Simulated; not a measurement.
# C⁺ in [He] 2s2 2p1: an all-electron calculation

Wanted: eigenvalues, radial structure and energy terms of the carbon ion C+.

The numbers are computed with a radial shooting solver on a logarithmic mesh, Libxc functionals (non-relativistic Kohn-Sham, B86b exchange with PBE correlation, spin-polarised, spherical densities, point nucleus; open shells are filled with parallel spins first), except any that are marked as measured or tabulated.

## (1) The atom as given

| Property | Result |
| --- | --- |
| element | carbon (Z = 6) |
| charge | +1 |
| electrons | 5 |
| configuration | [He] 2s2 2p1 |

The outer shells:

C⁺
```
[He] core
2s [↑↓]
2p [↑ ][  ][  ]
```

## (2) The calculation

Input:

```text
Z 6
configuration [He] 2s2 2p1 3s0 3p0
relativity non-relativistic
functional b86_mgc,pbe
spin polarised
nucleus point
```

What does the calculation give?

As calculated:

```
                        quantity                   value
                    total energy       -37.40361 hartree
exchange-correlation share of it                 12.88 %
                            −T/E                  0.9971
          highest occupied level       2p up, -17.772 eV
    most extended occupied level  2p up, <r> = 1.48 bohr
 radius at density 0.001 e/bohr³               3.17 bohr
    maxima of the radial density                       2
         ionisation energy, NIST        24.383 (exp.) eV
```

**Reading.** The radial density shows 2 maxima for 2 occupied principal shells. −T/E = 0.9971, near the virial value of 1. The top level binds by 17.772 eV, 73 % of the NIST ionisation energy of 24.383 eV; the potential of a semilocal functional falls off too fast, so its top eigenvalue is too shallow. Open shells are spherical and high-spin; term and fine-structure splittings are not resolved.

**Sources of the measured values.**

NIST reports: ionisation energy of C⁺ 24.3831 eV.

Timing: the run behind this took 0.1 s of wall time on one thread (processor not recorded).
